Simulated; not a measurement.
# MnS (I-4m2): equation of state

Aim: the bulk modulus of MnS (I-4m2) from energies at several volumes around the relaxed one, with shape and atoms relaxed at each.

Method: DFT PBE+U (U_eff = 3.9 eV on Mn 3d), scalar-relativistic, plane waves, PAW.

These runs use a low cutoff (300 eV) and a coarse mesh on purpose, to show what cheap settings give: their numbers aren't properties of the material.

### Step 1. Starting point

The structure is tetragonal, space group I-4m2 (No. 119). Conventional cell: a = 4.048 Å, b = 4.048 Å, c = 5.652 Å, α = 90.00°, β = 90.00°, γ = 90.00°. Around Mn (site symmetry -4m2) lie 4 S at 2.47 Å. S (site symmetry -4m2) is surrounded by 4 Mn at 2.47 Å.

Structure file:

```cif
data_structure
_symmetry_space_group_name_H-M 'P 1'
_symmetry_Int_Tables_number 1
_cell_length_a 4.0482
_cell_length_b 4.0482
_cell_length_c 5.6515
_cell_angle_alpha 90.000
_cell_angle_beta 90.000
_cell_angle_gamma 90.000
_cell_volume 92.62
loop_
_atom_site_label
_atom_site_type_symbol
_atom_site_fract_x
_atom_site_fract_y
_atom_site_fract_z
_atom_site_occupancy
Mn1 Mn 0.00000 0.00000 0.00000 1
S1 S 0.00000 0.50000 0.25000 1
Mn2 Mn 0.50000 0.50000 0.50000 1
S2 S 0.50000 0.00000 0.75000 1
```

An earlier run at PBE+U (U_eff = 3.9 eV on Mn 3d) left this cell at 23.155 Å³/atom and -0.01 GPa (4×4×4 mesh). The large moments point both ways and cancel.

Volume factors to run: 0.980, 1.020, 0.960, 1.040.

### Step 2. At 0.980 of the relaxed volume

input.yaml

```yaml
crystal:
  lattice:
    - [0.0, 2.8433228735, -2.8433228735]
    - [0.0, 2.8433228735, 2.8433228735]
    - [5.6135854861, 0.0, 0.0]
  atoms:
    - { symbol: Mn, position: [0.0, 0.0, 0.0], spin: 4.77 }
    - { symbol: S, position: [0.0, 0.5, 0.2499999994] }
    - { symbol: Mn, position: [0.5, 0.5, 0.5], spin: -4.77 }
    - { symbol: S, position: [0.5, 1.0, 0.7500000006] }
basis:
  ecutwfc: 300
  ecutrho_ratio: 4
kpoints:
  mp_grid: { grid: [4, 4, 4] }
hamiltonian:
  xc: pbe
  hubbard:
    sites:
      - { species: Mn, l: d, u_eff: 3.9, starting_ns: start.occupation_matrices }
    ns_hold: { iters: 6 }
scf:
  occupations: { method: gaussian, width: 0.05 }
  lower_state_search: "off"
output:
  forces: true
  stress: true
  eigenvalues: true
  populations: true
magnetization:
  spin_polarized: true
relax:
  f_tol: 0.01
  max_steps: 40
  cell: { stress_tol: 0.1, fix: [volume] }
```

The open shells start from the occupation matrices of the run at the neighbouring geometry (file start.occupation_matrices).

Command:

```sh
dft run input.yaml --threads 1 --pin off --max-ram 2560MiB --backend cpu --events-out ev --progress --plain --runs-dir out
```

Output:

```text
Warning: basis.ecutwfc = 300 eV is below the records' recommended 420 eV, and the density's cutoff is lower with it unless basis.ecutrho_ratio is high enough to keep the records' density cutoff: compare with a run at a higher cutoff
Warning: basis.ecutrho_ratio = 4 (ecutrho = 1200 eV) is below the records' recommended 1680 eV
Warning: RAYON_NUM_THREADS=1 ignored (pool sized by the plan → 1); use --threads N
Mn: projections on atomic orbitals take those of the free atom [Ne] 3s2 3p6 3d5 4s2, of charge +0.00 (hamiltonian.pseudopotentials.projection_atoms); the dataset's partial waves leave at most 9.0e-7 of an orbital's norm unspanned inside its sphere
S: projections on atomic orbitals take those of the free atom [Ne] 3s2 3p4, of charge +0.00 (hamiltonian.pseudopotentials.projection_atoms); the dataset's partial waves leave at most 1.6e-7 of an orbital's norm unspanned inside its sphere
hamiltonian.hubbard.sites[].starting_ns: atoms 0, 2 take their starting occupation matrices from start.occupation_matrices, whose run converged (SHA-256 )
Engine: dft, x86_64-unknown-linux-gnu
Pseudopotentials: kind: paw
Pseudopotential: Mn, paw, valence charge 15, recommended cutoff 420 eV (normal), Mn.paw
Pseudopotential: S, paw, valence charge 6, recommended cutoff 420 eV (normal), S.paw
Functional definition: PBE
  parameter kappa = 0.804
  parameter beta = 0.06672455060314922
  exchange = pbe_x(kappa = kappa, mu = beta*pi^2/3)
  correlation = pbe_c(beta = beta)
Crystal: 4 atoms, lattice volume = 90.766 Å³
Basis set: ecut = 300 eV, 1059 PW (Γ), exchange–correlation on 48×48×64 points (8 copies of the dense FFT grid, shifted against one another)
Bands: 31, of which v1, the nominal top of the filled ones, is band 21 counted from 1 (20 counted from 0)
Symmetry: 8 space group operations
Space group: P-4m2 (ITA 115), of the structure as read, at distance tolerance 4.5e-5 Å
Magnetic group: BNS 115.290 (UNI 950), of the structure as read, at distance tolerance 4.5e-5 Å
k-points: 18 of 64 (time reversal used)
Non-local potential: Mn, projectors of the file, l = 0: 3, l = 1: 2, l = 2: 3, l = 3: 1
Non-local potential: S, projectors of the file, l = 0: 2, l = 1: 2, l = 2: 2
PAW form: soft (Blöchl's): semilocal exchange-correlation on the pseudo side does not see the compensation charge
PAW one-centre angular grid: Mn, 590 points (default); XC on 64 Gauss nodes
PAW one-centre angular grid: S, 110 points (default); XC on 64 Gauss nodes
Initial density: superposition of atomic densities (chi_scale 0.1, normalization cell, long waves kept (reshape's long-wave potential 0.00 eV rms))
Starting moments: Σ|m| = 9.54 μB on 2 of 4 sites
Starting magnetic order: antiferromagnet; a translation exchanges its spin sublattices: spin-degenerate at every k-point
Initial wavefunctions: pseudopotential atomic-orbital guess
Functional: x = pbe(κ = 0.804, μ = 0.2195149727645171), c = pbe(β = 0.06672455060314922)
WARN: the translation (0.5, 0.5, 0.5) carries every atom to within crystal.symmetry.tolerance of an atom of its element with the starting moment reversed, but both spin channels are solved: site 1 translated lies 1.20e-9 (fractional; 6.74e-9 Å) from site 3 (counted from 0 in this solve's list of atoms, which can differ from the deck's where the deck declares a space group, asks for a supercell or sets defects), and one channel is solved only where every such distance is under 5.68e-14 (fractional). A two-channel solve makes about twice the Hamiltonian applications of a one-channel solve. Where the deck types every atom, coordinates typed digit for digit as the partner's plus the translation, between 0 and 1 (0.2553 and 0.7553), lie under that distance; relaxed ones, or ones converted from Cartesian, may not. crystal.symmetry.spin_inversion_symmetry: false solves both channels without this notice (see the input reference for what else it changes)
SCF iter   1: F=—  HF=-9602.564106 eV  |F-HF|=—  |Δ(HF+E_count)|=         —  Δρ=3.98e-2 (↑3.98e-2 ↓3.98e-2)  dr2=4.74e0  dr2_m=1.03e-1  M=0.000 μB ∫|m|=9.318 μB  β_m=1.00  ethr=3.10e-3  ⟨swp⟩=5.2  Hψ=4188  notcnv=0  defer=7
preconditioner: auto → Resta (q_TF=auto, 2.399 Å⁻¹)  ε∞=5.4  [insulator: Δε(μ)=2.396 eV  Ē_g=9.433 eV  σ=0.050 eV  W_gap=1.00  n_scr=20 (ndim 8)  ℏωp=19.9 eV  f_vac=0.000  D(μ)=0.00/eV (n_scr^D=0)  ε∞_Penn≈5.4]
spin=Collinear: Resta preconditioning applied to the charge; magnetization (m = ρ↑ − ρ↓) channel mixes plain (no charge-response kernel on spin).
SCF iter   2: F=—  HF=-9602.401424 eV  |F-HF|=—  |Δ(HF+E_count)|=   1.63e-1  Δρ=1.71e-2 (↑1.71e-2 ↓1.71e-2)  dr2=1.00e0  dr2_m=4.08e-2  M=0.000 μB ∫|m|=9.535 μB  β_m=1.00  ethr=3.10e-3  ⟨swp⟩=2.2  Hψ=2105  notcnv=0  defer=126
SCF iter   3: F=—  HF=-9602.254125 eV  |F-HF|=—  |Δ(HF+E_count)|=   1.47e-1  Δρ=7.25e-3 (↑7.25e-3 ↓7.25e-3)  dr2=2.28e-1  dr2_m=4.47e-3  M=0.000 μB ∫|m|=9.625 μB  β_m=1.00  ethr=2.38e-3  ⟨swp⟩=2.8  Hψ=1982  notcnv=0  defer=124
SCF iter   4: F=—  HF=-9602.256337 eV  |F-HF|=—  |Δ(HF+E_count)|=   2.21e-3  Δρ=3.05e-3 (↑3.05e-3 ↓3.05e-3)  dr2=1.99e-2  dr2_m=1.21e-3  M=0.000 μB ∫|m|=9.670 μB  β_m=1.00  ethr=5.42e-4  ⟨swp⟩=2.1  Hψ=1668  notcnv=0  defer=124
SCF iter   5: F=—  HF=-9602.286766 eV  |F-HF|=—  |Δ(HF+E_count)|=   3.04e-2  Δρ=1.36e-3 (↑1.36e-3 ↓1.36e-3)  dr2=4.52e-3  dr2_m=1.08e-4  M=0.000 μB ∫|m|=9.680 μB  β_m=1.00  ethr=4.74e-5  ⟨swp⟩=2.0  Hψ=1804  notcnv=0  defer=124
SCF iter   6: F=—  HF=-9602.297723 eV  |F-HF|=—  |Δ(HF+E_count)|=   1.10e-2  Δρ=6.56e-4 (↑6.56e-4 ↓6.56e-4)  dr2=7.09e-4  dr2_m=1.43e-5  M=0.000 μB ∫|m|=9.681 μB  β_m=1.00  ethr=1.08e-5  ⟨swp⟩=2.0  Hψ=1638  notcnv=0  defer=124
SCF iter   7: F=—  HF=-9602.302515 eV  |F-HF|=—  |Δ(HF+E_count)|=   4.79e-3  Δρ=3.57e-4 (↑3.57e-4 ↓3.57e-4)  dr2=2.24e-4  dr2_m=4.48e-5  M=0.000 μB ∫|m|=9.682 μB  β_m=0.30  ethr=1.69e-6  ⟨swp⟩=2.0  Hψ=1942  notcnv=0  defer=124
Mixer restart at iter 7: flushing history
spin-set hold released at iteration 7 (site moments contracting): the magnetisation degrees of freedom join the quasi-Newton model from the next iteration; the mixer history was flushed
SCF iter   8: F=—  HF=-9602.304459 eV  |F-HF|=—  |Δ(HF+E_count)|=         —  Δρ=2.30e-4 (↑2.30e-4 ↓2.30e-4)  dr2=5.36e-5  dr2_m=2.61e-5  M=0.000 μB ∫|m|=9.680 μB  β_m=0.30  ethr=5.33e-7  ⟨swp⟩=2.0  Hψ=1708  notcnv=0  defer=124
SCF iter   9: F=—  HF=-9602.305493 eV  |F-HF|=—  |Δ(HF+E_count)|=   1.03e-3  Δρ=2.01e-4 (↑2.01e-4 ↓2.01e-4)  dr2=3.68e-5  dr2_m=2.16e-5  M=0.000 μB ∫|m|=9.679 μB  β_m=0.65  ethr=1.28e-7  ⟨swp⟩=2.0  Hψ=1782  notcnv=0  defer=124
SCF iter  10: F=—  HF=-9602.306610 eV  |F-HF|=—  |Δ(HF+E_count)|=   1.12e-3  Δρ=1.32e-4 (↑1.32e-4 ↓1.32e-4)  dr2=1.14e-5  dr2_m=1.01e-5  M=0.000 μB ∫|m|=9.677 μB  β_m=0.64  ethr=8.75e-8  ⟨swp⟩=2.0  Hψ=1748  notcnv=0  defer=124
SCF iter  11: F=—  HF=-9602.306613 eV  |F-HF|=—  |Δ(HF+E_count)|=   2.68e-6  Δρ=3.93e-5 (↑3.93e-5 ↓3.93e-5)  dr2=2.39e-6  dr2_m=9.30e-7  M=0.000 μB ∫|m|=9.677 μB  β_m=0.75  ethr=2.72e-8  ⟨swp⟩=2.0  Hψ=1730  notcnv=0  defer=124
SCF iter  12: F=—  HF=-9602.306617 eV  |F-HF|=—  |Δ(HF+E_count)|=   3.55e-6  Δρ=1.71e-5 (↑1.71e-5 ↓1.71e-5)  dr2=5.08e-7  dr2_m=1.34e-7  M=0.000 μB ∫|m|=9.677 μB  β_m=0.87  ethr=5.69e-9  ⟨swp⟩=2.0  Hψ=1396  notcnv=0  defer=124
SCF iter  13: F=-9602.306618 eV  HF=-9602.306618 eV  |F-HF|=1.27e-7  |Δ(HF+E_count)|=   1.15e-6  Δρ=3.22e-6 (↑3.22e-6 ↓3.22e-6)  dr2=6.72e-8  dr2_m=7.08e-11  M=0.000 μB ∫|m|=9.677 μB  ethr=2.38e-10  ⟨swp⟩=7.2  Hψ=5008  notcnv=0
SCF 1 converged in 13 iterations: F = -9602.306618 eV  dr2 = 6.72e-8
relax step   1: F+E_penalty+E_count = -9602.30661786 eV  Δ(F+E_penalty+E_count) = +0.000e0 eV  max|allowed force component| = 1.141e-7 eV/Å  Δτ_max = 0.0000 Å  P = +1.153 GPa  Ω = 90.766 Å³  fix = [volume]  reactions: volume +1.153 GPa  (13 SCF iters, dr2 threshold 1.00e-7 eV, accepted)
[... 19 lines left out ...]
relax step   2: F+E_penalty+E_count = -9602.30674548 eV  Δ(F+E_penalty+E_count) = -1.276e-4 eV  max|allowed force component| = 8.590e-8 eV/Å  Δτ_max = 0.0000 Å  P = +1.147 GPa  Ω = 90.766 Å³  energy of the carried Pulay correction = +6.112e-5 eV  fix = [volume]  reactions: volume +1.147 GPa  (10 SCF iters, dr2 threshold 2.63e-8 eV, accepted)
[... 15 lines left out ...]
relax step   3: F+E_penalty+E_count = -9602.30536784 eV  Δ(F+E_penalty+E_count) = +1.378e-3 eV  max|allowed force component| = 4.473e-8 eV/Å  Δτ_max = 0.0000 Å  P = +1.149 GPa  Ω = 90.766 Å³  fix = [volume]  reactions: volume +1.149 GPa  stress off target by 6.71e-2 GPa on what of the cell is left free  SCF on the basis re-selected at this cell (its energy is not comparable with the rows above)  (9 SCF iters)
basis re-selected at this cell: Δ(F+E_penalty+E_count) = +1.378e-3 eV, ΔP = +0.002 GPa vs the last step (what re-selecting the basis moved, of the pressure what is left beyond the Pulay correction that the steps carried, after the strain that the cell walked since its last selection, with what the two solves' SCF thresholds leave and, on support functions, any second-order correction that the steps lacked; it is no measure of the basis error at this ecutwfc). This SCF's stress stands 6.71e-2 GPa from its target on what of the cell is left free (relax.cell.stress_tol is 1.00e-1 GPa) and its largest allowed force component is 4.47e-8 eV/Å (relax.f_tol is 1.00e-2 eV/Å): within both
SCF converged after 9 iterations
Magnetization: 0.0000 μB (21.0000 up, 21.0000 down)
Absolute magnetization: 9.6766 μB (∫|ρ↑−ρ↓|, with the PAW one-centre terms)
Spin contamination: 4.9427 ħ² per cell (⟨S²⟩ above its minimum at these occupations)
Per-site moments (μB) at R_I (Å): [(4.317514995696394, 1.011422409063675), (-3.300887854951565e-9, 1.011422406005), (-4.317514996939107, 1.011422406005), (-3.3008870894976315e-9, 1.0114224060050003)]
Free energy (F): -9602.305368 eV
Harris-Foulkes:  -9602.305368 eV  (|F-HF|=1.64e-11)
Internal energy: -9602.305368 eV  (E = F + TS)
E sigma→0 (E₀):  -9602.305368 eV
Fermi energy:    7.011863 eV
--- Per-component energies (eV) ---
  E_band       = -753.023855
  E_kinetic    = 808.882062
  E_local      = -5651.296696  (includes V_loc(G=0)·N_el)
  E_nonlocal   = 565.209079
  E_hartree    = 2316.756769
  E_xc         = -415.324282
  E_vxc        = -457.284213  (∫ρ·V_xc dr)
  E_hubbard    = 1.218231  (on-site DFT+U / exact-exchange correction)
  E_vhub       = -18.104271  (the Hubbard potential's part of the band-sum identity)
  E_paw        = -3817.337544  (= ΣΔE_a)
  E_vpaw       = -633.943419  (= ΣTr[D̂ρ^β])
  E_aug_tail   = -0.000020  (compensation charges beyond the density's cutoff)
  E_ewald      = -3410.412968
  E_smearing   = -0.000000  (= −TS)
  E_closure    = -0.000000  (closes the sum)
  Σ components = -9602.305368   (vs F -9602.305368, Δ=0.00e0)
--- Specified on-site occupations, and those of the state reported ---
  electrons in the specified blocks: 10.5168 specified, 10.5337 found
  site 2 (l=d) ↑: largest change of an orbital's occupation 0.0035; electrons 0.2896 specified, 0.3005 found; spectral distance 0.0052
  site 0 (l=d) ↓: largest change of an orbital's occupation 0.0035; electrons 0.2896 specified, 0.3005 found; spectral distance 0.0052
  site 0 (l=d) ↑: largest change of an orbital's occupation 0.0008; electrons 4.9689 specified, 4.9664 found; spectral distance 0.0012
  site 2 (l=d) ↓: largest change of an orbital's occupation 0.0008; electrons 4.9689 specified, 4.9664 found; spectral distance 0.0012
--- Forces (eV/Å), atoms counted from 1 ---
  atom   1  Mn     0.00000000     0.00000000     0.00000000
  atom   2  S     -0.00000004    -0.00000000    -0.00000000
  atom   3  Mn     0.00000000     0.00000000     0.00000000
  atom   4  S      0.00000004    -0.00000000    -0.00000000
  max |Σ_I F_I| component: 1.65e-17 eV/Å
--- Stress (GPa, compression-positive) ---
        1.082280       0.000000       0.000000
        0.000000       1.182955       0.000000
        0.000000       0.000000       1.182955
  P = ⅓ Tr σ = 1.1494 GPa (11.494 kbar)
--- Band table (eV; the first three rows and the last of 36) ---
  k-point 0 ↑: bands = ["-75.3279", "-70.4458", "-44.0594", "-44.0437", "-44.0437", "-39.2638", "-39.2605", "-39.2605", "-6.3878", "-5.5761", "1.0006", "1.0873", "1.0873", "1.2808", "1.7903", "2.8693", "3.8608", "3.8608", "5.3659", "5.6496", "5.6496", "8.3735", "9.2071", "9.3613", "9.7724", "10.5849", "10.5849", "11.4295", "12.2233", "13.3148", "13.3148"]
[... 3 lines left out ...]
Occupation matrices written to <dir>
--- Relaxed structure (2 steps of the walk, 2 accepted, 1 SCFs on fresh bases) ---
  F+E_penalty+E_count = -9602.30536784 eV   max|allowed force component| = 4.473e-8 eV/Å   (the final SCF, on the basis selected at the relaxed cell)
  cell:  # Å, volume = 90.7659 Å³
    - [3.8078145423645555e-36, 2.8459633530207373, -2.8459633530207373]
    - [3.8078145423645555e-36, 2.8459633530207373, 2.8459633530207373]
    - [5.603173769921334, 7.517785844161248e-36, 0.0]
  atoms:
    - { symbol: Mn, position: [4.894925315535357e-36, 4.6303347579388514e-36, -1.0053823416929744e-87] }
    - { symbol: S, position: [0.0, 0.5, 0.25000000115819] }
    - { symbol: Mn, position: [0.5, 0.5, 0.49999999999999994] }
    - { symbol: S, position: [0.5, 1.0, 0.74999999884181] }
--- Löwdin populations: 4 sites ---
  site symbol       q [e]    m [muB]
     0     Mn     13.8624     4.7026
     1      S      6.9936    -0.0000
     2     Mn     13.8624    -4.7026
     3      S      6.9936    -0.0000
  spilling = 0.006854 (of n_electrons = 42.000000)
```

Wall time 33 s (1 thread of Intel Xeon Platinum 8259CL at 2.50GHz (Skylake/Cascade Lake), shared host); peak memory 0.45 GiB.

How the relaxation went:

```csv
step,energy from step 1 (meV/atom),largest force component (eV/Å),pressure (GPa),volume (Å³/atom)
1,0.0,0.000,1.15,22.691
2,0.0,0.000,1.15,22.691
3,0.3,0.000,1.15,22.691
```

Step 1 is the start. Step 3 repeats the geometry before it on a plane-wave basis chosen anew for the final cell, which shifts the energy by +0.3 meV/atom. The run keeps the 8 symmetry operations that it found, so it can't reach a distortion that breaks them.

In short: volume 22.691 Å³/atom, pressure 1.15 GPa, mesh gap 2.72 eV, moments in the atoms' spheres Mn 4.32, -4.32 μB.

[end of part 1 of 4]
